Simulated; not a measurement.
# Na3Sb: a point defect seen from the nuclei (Be on a Na site), part 2 of 3

Wanted: the field gradients around Be on a Na site in Na3Sb, cell charge +1, before and after the neighbours move. The cell is a supercell built from an entry of the Crystallography Open Database (COD). Planned: a single point, then a relaxation, then a check of algorithm with chi_scale with accuracy.

DFT, PBE, plane-wave PAW, default files, scalar-relativistic, as far as a step names no other.

### 3 Ions relaxed

Changes to input.yaml since step 2:

```diff
@@ -53 +53,4 @@
     contact_densities: true
+relax:
+  f_tol: 0.03
+  max_steps: 40
```

Run with:

```console
dft run input.yaml --threads 4 --pin off --max-ram 8192MiB --backend cpu --events-out ev --progress --plain --runs-dir out
```

What it wrote:

```text
Warning: output.stress: scf.convergence.dr2_threshold = 1e-7 eV (the SCF's general default) is looser than the 3.2e-9 eV advised for a printed stress (1e-10 eV for each atom of the cell: 32). What an SCF threshold leaves in a stress goes as its square root, and in the free energy as the threshold itself, and one threshold admits the most on a small cell: of the crystals measured, under no hybrid functional and no lock of the moments, on runs that ended without the residual-converged pass, on stresses that held no estimate of that error, the worst erred by over 100 MPa in a component at 1e-7 eV an atom and by under 5 at 1e-10. Every solve of this run answers to scf.convergence.dr2_threshold, and the tensor of one is reported: a single SCF on the reported geometry and on this run's grids (its basis.xc_grid and basis.ecutrho_ratio typed), with scf.convergence.dr2_threshold at 3.2e-9 eV or tighter, prints it and tightens no other solve. Else set scf.convergence.dr2_threshold to 3.2e-9 eV or tighter. The threshold is an SCF's pass mark: one that does not reach it within its budget of iterations ends unconverged, or closes short of it on a stop that the run arms, and scf.convergence.dr2_threshold's page says what that costs each kind of run
Warning: RAYON_NUM_THREADS=4 ignored (pool sized by the plan → 4); use --threads N
Sb: output.efg is read without spin–orbit coupling, which moves field gradients at and beside such atoms by some per cent and up to a factor of two; PAW files take it under magnetization.noncollinear and magnetization.spin_orbit
Engine: dft, x86_64-unknown-linux-gnu
Pseudopotentials: kind: paw
Pseudopotential: Be, paw, valence charge 2, recommended cutoff 420 eV (normal), Be.paw
Pseudopotential: Na, paw, valence charge 9, recommended cutoff 420 eV (normal), Na.paw
Pseudopotential: Sb, paw, valence charge 15, recommended cutoff 420 eV (normal), Sb.paw
Functional definition: PBE
  parameter kappa = 0.804
  parameter beta = 0.06672455060314922
  exchange = pbe_x(kappa = kappa, mu = beta*pi^2/3)
  correlation = pbe_c(beta = beta)
Crystal: 32 atoms, lattice volume = 943.302 Å³
Basis set: ecut = 420 eV, 18425 PW (Γ), exchange–correlation on 180×180×150 points (8 copies of the dense FFT grid, shifted against one another)
Bands: 197, of which v1, the nominal top of the filled ones, is band 164 counted from 1 (163 counted from 0)
Symmetry: 4 space group operations
Space group: Fmm2 (ITA 42), of the structure as read, at distance tolerance 9.8e-5 Å
k-points: 18 of 64 (time reversal used)
Non-local potential: Be, projectors of the file, l = 0: 2, l = 1: 2, l = 2: 1
Non-local potential: Na, projectors of the file, l = 0: 3, l = 1: 2, l = 2: 1
Non-local potential: Sb, projectors of the file, l = 0: 2, l = 1: 2, l = 2: 2, l = 3: 2
PAW form: soft (Blöchl's): semilocal exchange-correlation on the pseudo side does not see the compensation charge
PAW one-centre angular grid: Be, 110 points (default); XC on 64 Gauss nodes
PAW one-centre angular grid: Na, 110 points (default); XC on 64 Gauss nodes
PAW one-centre angular grid: Sb, 590 points (default); XC on 64 Gauss nodes
Initial density: superposition of atomic densities (neutral atoms scaled as one to the charged cell's electrons: chi_scale 0, normalization atom), corrected by the library's trained network
Initial wavefunctions: pseudopotential atomic-orbital guess
Functional: x = pbe(κ = 0.804, μ = 0.2195149727645171), c = pbe(β = 0.06672455060314922)
SCF iter   1: F=—  HF=-86172.172446 eV  |F-HF|=—  |Δ(HF+E_count)|=         —  Δρ=8.06e-3  dr2=1.14e0  ethr=1.77e-3  ⟨swp⟩=6.9  Hψ=13563  notcnv=0  defer=76
preconditioner: auto → Resta (q_TF=auto, 2.288 Å⁻¹)  ε∞=3.5  [insulator: Δε(μ)=0.234 eV  Ē_g=6.173 eV  σ=0.010 eV  W_gap=1.00  n_scr=182 (ndim 8)  ℏωp=9.7 eV  f_vac=0.070  D(μ)=0.00/eV (n_scr^D=0)  ε∞_Penn≈3.5]
SCF iter   2: F=—  HF=-86171.818672 eV  |F-HF|=—  |Δ(HF+E_count)|=   3.54e-1  Δρ=2.59e-3  dr2=1.96e-1  ethr=3.49e-4  ⟨swp⟩=3.7  Hψ=6817  notcnv=0  defer=457
SCF iter   3: F=—  HF=-86171.756960 eV  |F-HF|=—  |Δ(HF+E_count)|=   6.17e-2  Δρ=1.05e-3  dr2=3.02e-2  ethr=5.97e-5  ⟨swp⟩=3.0  Hψ=3699  notcnv=0  defer=457
SCF iter   4: F=—  HF=-86171.749884 eV  |F-HF|=—  |Δ(HF+E_count)|=   7.08e-3  Δρ=4.44e-4  dr2=6.36e-3  ethr=9.20e-6  ⟨swp⟩=3.7  Hψ=7533  notcnv=0  defer=457
SCF iter   5: F=—  HF=-86171.750137 eV  |F-HF|=—  |Δ(HF+E_count)|=   2.53e-4  Δρ=2.94e-4  dr2=4.27e-3  ethr=1.94e-6  ⟨swp⟩=2.1  Hψ=4650  notcnv=0  defer=460
SCF iter   6: F=—  HF=-86171.749641 eV  |F-HF|=—  |Δ(HF+E_count)|=   4.96e-4  Δρ=9.72e-5  dr2=4.67e-4  ethr=1.30e-6  ⟨swp⟩=2.0  Hψ=3507  notcnv=0  defer=460
SCF iter   7: F=—  HF=-86171.749618 eV  |F-HF|=—  |Δ(HF+E_count)|=   2.27e-5  Δρ=4.65e-5  dr2=7.77e-5  ethr=1.42e-7  ⟨swp⟩=2.0  Hψ=4577  notcnv=0  defer=460
SCF iter   8: F=-86171.749617 eV  HF=-86171.749618 eV  |F-HF|=8.14e-7  |Δ(HF+E_count)|=   2.45e-7  Δρ=1.02e-5  dr2=4.85e-6  ethr=6.86e-9  ⟨swp⟩=4.0  Hψ=10088  notcnv=0
SCF 1 converged in 8 iterations: F = -86171.749617 eV  dr2 = 4.85e-6
relax step   1: F+E_penalty+E_count = -86171.74961700 eV  Δ(F+E_penalty+E_count) = +0.000e0 eV  max|allowed force component| = 1.070e0 eV/Å  Δτ_max = 0.0000 Å  (8 SCF iters, dr2 threshold 2.25e-5 eV, accepted)
Initial density: handed on by an earlier stage of this run
Initial wavefunctions: those handed on with the density
iter 1 solved again at ethr=3.76e-5 eV; its pass at ethr=3.10e-3 eV (dr2=1.23e-1 eV) is discarded
SCF iter   1: F=—  HF=-86172.361878 eV  |F-HF|=—  |Δ(HF+E_count)|=         —  Δρ=4.04e-3  dr2=1.32e-1  ethr=3.76e-5  ⟨swp⟩=2.0  Hψ=12432  notcnv=0  defer=441
preconditioner: auto → Resta (q_TF=auto, 2.288 Å⁻¹)  ε∞=3.5  [insulator: Δε(μ)=0.047 eV  Ē_g=6.171 eV  σ=0.010 eV  W_gap=0.81  n_scr=182 (ndim 8)  ℏωp=9.7 eV  f_vac=0.082  D(μ)=0.81/eV (n_scr^D=0)  ε∞_Penn≈3.5]
SCF iter   2: F=—  HF=-86172.330331 eV  |F-HF|=—  |Δ(HF+E_count)|=   3.15e-2  Δρ=2.10e-3  dr2=3.02e-2  ethr=3.76e-5  ⟨swp⟩=2.8  Hψ=5814  notcnv=0  defer=441
preconditioner: auto → Kerker (q_TF=auto, 2.288 Å⁻¹)  [metal: Δε(μ)=0.016 eV  Ē_g=6.170 eV  σ=0.010 eV  W_gap=0.33  n_scr=182 (ndim 8)  ℏωp=9.7 eV  f_vac=0.082  D(μ)=2.15/eV (n_scr^D=0)]
SCF iter   3: F=—  HF=-86172.323335 eV  |F-HF|=—  |Δ(HF+E_count)|=   7.00e-3  Δρ=3.35e-4  dr2=2.69e-3  ethr=9.21e-6  ⟨swp⟩=2.8  Hψ=5889  notcnv=0  defer=450
SCF iter   4: F=—  HF=-86172.323116 eV  |F-HF|=—  |Δ(HF+E_count)|=   2.20e-4  Δρ=1.16e-4  dr2=6.99e-4  ethr=8.20e-7  ⟨swp⟩=2.0  Hψ=3547  notcnv=0  defer=450
SCF iter   5: F=—  HF=-86172.323024 eV  |F-HF|=—  |Δ(HF+E_count)|=   9.19e-5  Δρ=4.45e-5  dr2=7.56e-5  ethr=2.13e-7  ⟨swp⟩=2.0  Hψ=3747  notcnv=0  defer=450
SCF iter   6: F=-86172.323004 eV  HF=-86172.323012 eV  |F-HF|=8.54e-6  |Δ(HF+E_count)|=   1.16e-5  Δρ=1.77e-5  dr2=1.28e-5  ethr=2.18e-8  ⟨swp⟩=4.0  Hψ=10075  notcnv=0
SCF 2 converged in 6 iterations: F = -86172.323004 eV  dr2 = 1.28e-5
relax step   2: F+E_penalty+E_count = -86172.32300376 eV  Δ(F+E_penalty+E_count) = -5.734e-1 eV  max|allowed force component| = 7.119e-1 eV/Å  Δτ_max = 0.1964 Å  (6 SCF iters, dr2 threshold 7.16e-5 eV, accepted)
SCF iter   1: F=—  HF=-86172.691961 eV  |F-HF|=—  |Δ(HF+E_count)|=         —  Δρ=4.35e-3  dr2=1.63e-1  ethr=4.28e-4  ⟨swp⟩=6.1  Hψ=9798  notcnv=0  defer=282
preconditioner: auto → Resta (q_TF=auto, 2.288 Å⁻¹)  ε∞=3.4  [insulator: Δε(μ)=0.088 eV  Ē_g=6.189 eV  σ=0.010 eV  W_gap=0.97  n_scr=182 (ndim 8)  ℏωp=9.7 eV  f_vac=0.083  D(μ)=0.11/eV (n_scr^D=0)  ε∞_Penn≈3.4]
SCF iter   2: F=—  HF=-86172.650060 eV  |F-HF|=—  |Δ(HF+E_count)|=   4.19e-2  Δρ=2.24e-3  dr2=3.61e-2  ethr=4.98e-5  ⟨swp⟩=2.8  Hψ=6771  notcnv=0  defer=458
SCF iter   3: F=—  HF=-86172.640317 eV  |F-HF|=—  |Δ(HF+E_count)|=   9.74e-3  Δρ=2.62e-4  dr2=8.60e-4  ethr=1.10e-5  ⟨swp⟩=3.0  Hψ=5854  notcnv=0  defer=459
SCF iter   4: F=—  HF=-86172.640594 eV  |F-HF|=—  |Δ(HF+E_count)|=   2.76e-4  Δρ=7.86e-5  dr2=2.03e-4  ethr=2.62e-7  ⟨swp⟩=2.0  Hψ=5653  notcnv=0  defer=459
SCF iter   5: F=-86172.640586 eV  HF=-86172.640594 eV  |F-HF|=7.66e-6  |Δ(HF+E_count)|=   2.88e-7  Δρ=3.35e-5  dr2=3.09e-5  ethr=9.66e-9  ⟨swp⟩=3.0  Hψ=12759  notcnv=0
SCF 3 converged in 5 iterations: F = -86172.640586 eV  dr2 = 3.09e-5
relax step   3: F+E_penalty+E_count = -86172.64058629 eV  Δ(F+E_penalty+E_count) = -3.176e-1 eV  max|allowed force component| = 2.054e-1 eV/Å  Δτ_max = 0.1961 Å  (5 SCF iters, dr2 threshold 3.17e-5 eV, accepted)
SCF iter   1: F=—  HF=-86172.684919 eV  |F-HF|=—  |Δ(HF+E_count)|=         —  Δρ=2.19e-3  dr2=5.05e-2  ethr=1.13e-4  ⟨swp⟩=5.4  Hψ=6575  notcnv=0  defer=459
preconditioner: auto → Resta (q_TF=auto, 2.288 Å⁻¹)  ε∞=3.4  [insulator: Δε(μ)=0.108 eV  Ē_g=6.197 eV  σ=0.010 eV  W_gap=0.99  n_scr=182 (ndim 8)  ℏωp=9.7 eV  f_vac=0.084  D(μ)=0.04/eV (n_scr^D=0)  ε∞_Penn≈3.4]
SCF iter   2: F=—  HF=-86172.672678 eV  |F-HF|=—  |Δ(HF+E_count)|=   1.22e-2  Δρ=1.12e-3  dr2=8.18e-3  ethr=1.54e-5  ⟨swp⟩=2.4  Hψ=4667  notcnv=0  defer=459
SCF iter   3: F=—  HF=-86172.670054 eV  |F-HF|=—  |Δ(HF+E_count)|=   2.62e-3  Δρ=2.26e-4  dr2=5.46e-4  ethr=2.49e-6  ⟨swp⟩=2.0  Hψ=5759  notcnv=0  defer=459
SCF iter   4: F=—  HF=-86172.670195 eV  |F-HF|=—  |Δ(HF+E_count)|=   1.41e-4  Δρ=4.31e-5  dr2=3.84e-5  ethr=1.66e-7  ⟨swp⟩=2.0  Hψ=5620  notcnv=0  defer=459
SCF iter   5: F=—  HF=-86172.670202 eV  |F-HF|=—  |Δ(HF+E_count)|=   6.99e-6  Δρ=1.71e-5  dr2=5.95e-6  ethr=1.07e-9  ⟨swp⟩=5.0  Hψ=12078  notcnv=0
SCF iter   6: F=-86172.670205 eV  HF=-86172.670205 eV  |F-HF|=1.57e-8  |Δ(HF+E_count)|=   2.69e-6  Δρ=4.61e-6  dr2=5.31e-7  ethr=1.07e-9  ⟨swp⟩=4.0  Hψ=10099  notcnv=0
SCF 4 converged in 6 iterations: F = -86172.670205 eV  dr2 = 5.31e-7
relax step   4: F+E_penalty+E_count = -86172.67020488 eV  Δ(F+E_penalty+E_count) = -2.962e-2 eV  max|allowed force component| = 6.865e-2 eV/Å  Δτ_max = 0.0781 Å  (6 SCF iters, dr2 threshold 3.51e-6 eV, accepted)
SCF iter   1: F=—  HF=-86172.673865 eV  |F-HF|=—  |Δ(HF+E_count)|=         —  Δρ=5.28e-4  dr2=3.03e-3  ethr=9.11e-6  ⟨swp⟩=4.1  Hψ=5507  notcnv=0  defer=459
preconditioner: auto → Resta (q_TF=auto, 2.288 Å⁻¹)  ε∞=3.4  [insulator: Δε(μ)=0.115 eV  Ē_g=6.194 eV  σ=0.010 eV  W_gap=0.99  n_scr=182 (ndim 8)  ℏωp=9.7 eV  f_vac=0.084  D(μ)=0.03/eV (n_scr^D=0)  ε∞_Penn≈3.4]
SCF iter   2: F=—  HF=-86172.673084 eV  |F-HF|=—  |Δ(HF+E_count)|=   7.81e-4  Δρ=2.79e-4  dr2=4.96e-4  ethr=9.23e-7  ⟨swp⟩=2.0  Hψ=6479  notcnv=0  defer=459
SCF iter   3: F=—  HF=-86172.672922 eV  |F-HF|=—  |Δ(HF+E_count)|=   1.62e-4  Δρ=5.65e-5  dr2=3.03e-5  ethr=1.51e-7  ⟨swp⟩=3.0  Hψ=5353  notcnv=0  defer=459
SCF iter   4: F=—  HF=-86172.673148 eV  |F-HF|=—  |Δ(HF+E_count)|=   2.26e-4  Δρ=1.09e-5  dr2=2.32e-6  ethr=9.24e-9  ⟨swp⟩=2.0  Hψ=5623  notcnv=0  defer=459
SCF iter   5: F=—  HF=-86172.673148 eV  |F-HF|=—  |Δ(HF+E_count)|=   1.36e-7  Δρ=3.55e-6  dr2=2.13e-7  ethr=7.07e-10  ⟨swp⟩=2.0  Hψ=3662  notcnv=0  defer=459
SCF iter   6: F=-86172.673148 eV  HF=-86172.673148 eV  |F-HF|=4.66e-10  |Δ(HF+E_count)|=   5.98e-8  Δρ=1.04e-6  dr2=1.62e-8  ethr=3.05e-11  ⟨swp⟩=4.0  Hψ=10098  notcnv=0
SCF 5 converged in 6 iterations: F = -86172.673148 eV  dr2 = 1.62e-8
relax step   5: F+E_penalty+E_count = -86172.67314799 eV  Δ(F+E_penalty+E_count) = -2.943e-3 eV  max|allowed force component| = 1.370e-2 eV/Å  Δτ_max = 0.0186 Å  (6 SCF iters, accepted)
NSCF: frozen V_eff on 18 k-points
the band table was solved once a step of the walk had ended and its energy, with any forces and stress, was formed, with the checks that follow a solve (15326 applications of the Hamiltonian). They found nothing against the state; the energy, forces and stress were not computed again (output.eigenvalues in the input reference)
SCF converged after 6 iterations
Free energy (F): -86172.673148 eV
Harris-Foulkes:  -86172.673148 eV  (|F-HF|=4.66e-10)
Internal energy: -86172.673122 eV  (E = F + TS)
E sigma→0 (E₀):  -86172.673135 eV
Entropy (-TS):   -0.000026 eV (-0.001 meV/atom)
Fermi energy:    3.732105 eV
--- Per-component energies (eV) ---
[... 15 lines left out ...]
--- Forces (eV/Å), atoms counted from 1 ---
  atom   1  Be    -0.00872048     0.00503477     0.00000000
  atom   2  Na    -0.00336000     0.00193990     0.00000000
  atom   3  Na     0.00432270    -0.00004969     0.00000000
  atom   4  Na     0.00220438    -0.00371873     0.00000000
  atom   5  Na    -0.00241984     0.00139710     0.00623292
  atom   6  Na    -0.00241984     0.00139710    -0.00623292
[... 26 lines left out ...]
  max |Σ_I F_I| component: 2.97e-6 eV/Å
--- Stress (GPa, compression-positive) ---
       -0.242673       0.015963       0.000000
        0.015963      -0.224240       0.000000
        0.000000       0.000000       0.960299
  P = ⅓ Tr σ = 0.1645 GPa (1.645 kbar)
--- PAW observables at the nuclei: V_zz in 10²¹ V/m², potentials from the cell's mean, atoms counted from 1 ---
  atom   1  Be V_zz =    +0.666038   η = 0.0127   by run symmetry: allowed   C_q = +0.8516 MHz
            electrostatic potential = -236.450431 V   contact ρ = 238.917224 e/Å³
  atom   2  Na V_zz =    +1.369588   η = 0.0379   by run symmetry: allowed   C_q = +3.4441 MHz
            electrostatic potential = -974.819780 V   contact ρ = 5905.707868 e/Å³
  atom   3  Na V_zz =    +1.375504   η = 0.0372   by run symmetry: allowed   C_q = +3.4590 MHz
            electrostatic potential = -974.839604 V   contact ρ = 5905.729995 e/Å³
  atom   4  Na V_zz =    +1.375504   η = 0.0372   by run symmetry: allowed   C_q = +3.4590 MHz
            electrostatic potential = -974.839604 V   contact ρ = 5905.729995 e/Å³
  atom   5  Na V_zz =    +1.705393   η = 0.0590   by run symmetry: allowed   C_q = +4.2886 MHz
            electrostatic potential = -975.433397 V   contact ρ = 5905.935726 e/Å³
  atom   6  Na V_zz =    +1.705393   η = 0.0590   by run symmetry: allowed   C_q = +4.2886 MHz
            electrostatic potential = -975.433397 V   contact ρ = 5905.935726 e/Å³
  atom   7  Na V_zz =    +1.689789   η = 0.0624   by run symmetry: allowed   C_q = +4.2493 MHz
            electrostatic potential = -975.412058 V   contact ρ = 5905.879009 e/Å³
  atom   8  Na V_zz =    +1.689789   η = 0.0624   by run symmetry: allowed   C_q = +4.2493 MHz
            electrostatic potential = -975.412058 V   contact ρ = 5905.879009 e/Å³
  atom   9  Na V_zz =    -0.395019   η = 0.5391   by run symmetry: allowed   C_q = -0.9934 MHz
            electrostatic potential = -974.980707 V   contact ρ = 5905.520950 e/Å³
  atom  10  Na V_zz =    -0.395019   η = 0.5391   by run symmetry: allowed   C_q = -0.9934 MHz
            electrostatic potential = -974.980707 V   contact ρ = 5905.520950 e/Å³
  atom  11  Na V_zz =    -0.333613   η = 0.6785   by run symmetry: allowed   C_q = -0.8389 MHz
            electrostatic potential = -975.047117 V   contact ρ = 5905.513845 e/Å³
  atom  12  Na V_zz =    -0.596184   η = 0.3499   by run symmetry: allowed   C_q = -1.4992 MHz
            electrostatic potential = -975.121101 V   contact ρ = 5905.529905 e/Å³
  atom  13  Na V_zz =    -0.632319   η = 0.1826   by run symmetry: allowed   C_q = -1.5901 MHz
            electrostatic potential = -975.189747 V   contact ρ = 5905.489329 e/Å³
  atom  14  Na V_zz =    -0.632319   η = 0.1826   by run symmetry: allowed   C_q = -1.5901 MHz
            electrostatic potential = -975.189747 V   contact ρ = 5905.489329 e/Å³
  atom  15  Na V_zz =    -0.873283   η = 0.0286   by run symmetry: allowed   C_q = -2.1961 MHz
            electrostatic potential = -974.279874 V   contact ρ = 5905.928339 e/Å³
  atom  16  Na V_zz =    -0.453523   η = 0.3142   by run symmetry: allowed   C_q = -1.1405 MHz
            electrostatic potential = -975.079346 V   contact ρ = 5905.410881 e/Å³
  atom  17  Na V_zz =    -0.395019   η = 0.5391   by run symmetry: allowed   C_q = -0.9934 MHz
            electrostatic potential = -974.980707 V   contact ρ = 5905.520950 e/Å³
  atom  18  Na V_zz =    -0.395019   η = 0.5391   by run symmetry: allowed   C_q = -0.9934 MHz
            electrostatic potential = -974.980707 V   contact ρ = 5905.520950 e/Å³
  atom  19  Na V_zz =    -0.596184   η = 0.3499   by run symmetry: allowed   C_q = -1.4992 MHz
            electrostatic potential = -975.121101 V   contact ρ = 5905.529905 e/Å³
  atom  20  Na V_zz =    -0.333613   η = 0.6785   by run symmetry: allowed   C_q = -0.8389 MHz
            electrostatic potential = -975.047117 V   contact ρ = 5905.513845 e/Å³
  atom  21  Na V_zz =    -0.632319   η = 0.1826   by run symmetry: allowed   C_q = -1.5901 MHz
            electrostatic potential = -975.189747 V   contact ρ = 5905.489329 e/Å³
  atom  22  Na V_zz =    -0.632319   η = 0.1826   by run symmetry: allowed   C_q = -1.5901 MHz
            electrostatic potential = -975.189747 V   contact ρ = 5905.489329 e/Å³
  atom  23  Na V_zz =    -0.873283   η = 0.0286   by run symmetry: allowed   C_q = -2.1961 MHz
            electrostatic potential = -974.279874 V   contact ρ = 5905.928339 e/Å³
  atom  24  Na V_zz =    -0.453523   η = 0.3142   by run symmetry: allowed   C_q = -1.1405 MHz
            electrostatic potential = -975.079346 V   contact ρ = 5905.410881 e/Å³
  atom  25  Sb V_zz =   +15.016414   η = 0.3307   by run symmetry: allowed   C_q = -197.1607 MHz
            electrostatic potential = -8402.879524 V   contact ρ = 1350063.287583 e/Å³
  atom  26  Sb V_zz =   +15.016414   η = 0.3307   by run symmetry: allowed   C_q = -197.1607 MHz
            electrostatic potential = -8402.879524 V   contact ρ = 1350063.287588 e/Å³
  atom  27  Sb V_zz =   +15.576237   η = 0.2937   by run symmetry: allowed   C_q = -204.5110 MHz
            electrostatic potential = -8402.899895 V   contact ρ = 1350062.708080 e/Å³
  atom  28  Sb V_zz =    +1.322273   η = 0.5306   by run symmetry: allowed   C_q = -17.3610 MHz
            electrostatic potential = -8403.287052 V   contact ρ = 1350061.762898 e/Å³
  atom  29  Sb V_zz =    +2.088069   η = 0.5818   by run symmetry: allowed   C_q = -27.4157 MHz
            electrostatic potential = -8403.390946 V   contact ρ = 1350059.485559 e/Å³
  atom  30  Sb V_zz =    +2.088069   η = 0.5818   by run symmetry: allowed   C_q = -27.4157 MHz
            electrostatic potential = -8403.390946 V   contact ρ = 1350059.485559 e/Å³
  atom  31  Sb V_zz =    +5.780179   η = 0.1504   by run symmetry: allowed   C_q = -75.8919 MHz
            electrostatic potential = -8403.217989 V   contact ρ = 1350062.235644 e/Å³
  atom  32  Sb V_zz =    +5.780179   η = 0.1504   by run symmetry: allowed   C_q = -75.8919 MHz
            electrostatic potential = -8403.217989 V   contact ρ = 1350062.235644 e/Å³
--- Band table (eV; the first three rows and the last of 18) ---
[... 4 lines left out ...]
--- Relaxed structure (5 steps of the walk, 5 accepted, 0 SCFs on fresh bases) ---
  F+E_penalty+E_count = -86172.67314799 eV   max|allowed force component| = 1.370e-2 eV/Å
  atoms:
[... 32 lines left out ...]
--- Löwdin populations: 32 sites ---
  site symbol       q [e]
[... 32 lines left out ...]
  spilling = 0.003633 (of n_electrons = 328.000000)
```

Wall time 6.2 min (4 threads of an x86-64 CPU, shared host); peak memory 5.7 GiB.

The steps of the relaxation:

| step | energy change (eV) | largest force component (eV/Å) |
| --- | --- | --- |
| 1 | 0.0000 | 1.070 |
| 2 | -0.5734 | 0.712 |
| 3 | -0.8910 | 0.205 |
| 4 | -0.9206 | 0.069 |
| 5 | -0.9235 | 0.014 |

Largest displacement: 0.457 Å (atom 25 and its like, Sb); mean 0.084 Å.

State: gap on the mesh 0.11 eV, largest force 0.015 eV/Å, pressure 0.2 GPa.

What changed since step 2 (V_zz in 10²¹ V/m²; 11 of 16 rows, with the four largest changes of size):

| site | atoms | V_zz, PBE | V_zz, PBE relaxed | η, PBE | η, PBE relaxed |
| --- | --- | --- | --- | --- | --- |
| Be | 1 | 0.53 | 0.67 | 0.00 | 0.01 |
| Sb27 | 27 | 26.7 | 15.58 | 0.10 | 0.29 |
| Sb25 | 25, 26 | 26.5 | 15.02 | 0.12 | 0.33 |
| Na16 | 16, 24 | -0.49 | -0.45 | 0.54 | 0.31 |
| Na13 | 13, 14, 21, … | -0.55 | -0.63 | 0.47 | 0.18 |
| Na11 | 11, 20 | -0.46 | -0.33 | 0.08 | 0.68 |
| Na9 | 9, 10, 17, … | -0.46 | -0.40 | 0.08 | 0.54 |
| Na5 | 5, 6 | 1.69 | 1.71 | 0.01 | 0.06 |
| Na2 | 2 | 1.57 | 1.37 | 0.04 | 0.04 |
| Sb31 | 31, 32 | 4.86 | 5.78 | 0.19 | 0.15 |
| Sb28 | 28 | 0.19 | 1.32 | 0.77 | 0.53 |

The printed gradients, by site: 11 of 16, those nearest the defect, the farthest of each element and the two largest gradients.

```csv
site,atoms,distance from the defect (Å),V_zz (10²¹ V/m²),η,C_Q (MHz)
Be,1,0.00,0.67,0.01,0.852 (⁹Be)
Sb27,27,2.63,15.58,0.29,-205 (¹²¹Sb)
Sb25,"25, 26",2.64,15.02,0.33,-197 (¹²¹Sb)
Na13,"13, 14, 21, 22",3.45,-0.63,0.18,-1.59 (²³Na)
Na16,"16, 24",3.47,-0.45,0.31,-1.14 (²³Na)
Na11,"11, 20",4.39,-0.33,0.68,-0.839 (²³Na)
Na9,"9, 10, 17, 18",4.40,-0.40,0.54,-0.993 (²³Na)
Na5,"5, 6",4.75,1.71,0.06,4.29 (²³Na)
Na3,"3, 4",5.34,1.38,0.04,3.46 (²³Na)
Sb28,28,6.18,1.32,0.53,-17.4 (¹²¹Sb)
Na7,"7, 8",7.14,1.69,0.06,4.25 (²³Na)
```

Direction of the V_zz axis (Cartesian unit vector):

| site | atom | x | y | z |
| --- | --- | --- | --- | --- |
| Be | 1 | 0.00 | 0.00 | 1.00 |
| Na2 | 2 | 0.00 | 0.00 | 1.00 |
| Na3 | 3 | 0.00 | 0.00 | 1.00 |
| Na5 | 5 | 0.02 | -0.01 | 1.00 |
| Na7 | 7 | 0.02 | 0.03 | 1.00 |
| Na9 | 9 | 0.11 | 0.15 | 0.98 |
| Na11 | 11 | 0.10 | -0.06 | 0.99 |
| Na12 | 12 | -0.08 | 0.05 | 1.00 |
| Na13 | 13 | -0.18 | -0.13 | 0.98 |
| Na15 | 15 | -0.01 | 0.00 | 1.00 |

The sizes of the gradients above 0.15 moved by 15 % in the median, over a factor of two at the site that moves most (small gradients counted from 0.15; Sb28, 0.19 to 1.32).

(Part 2 of 3 ends here.)
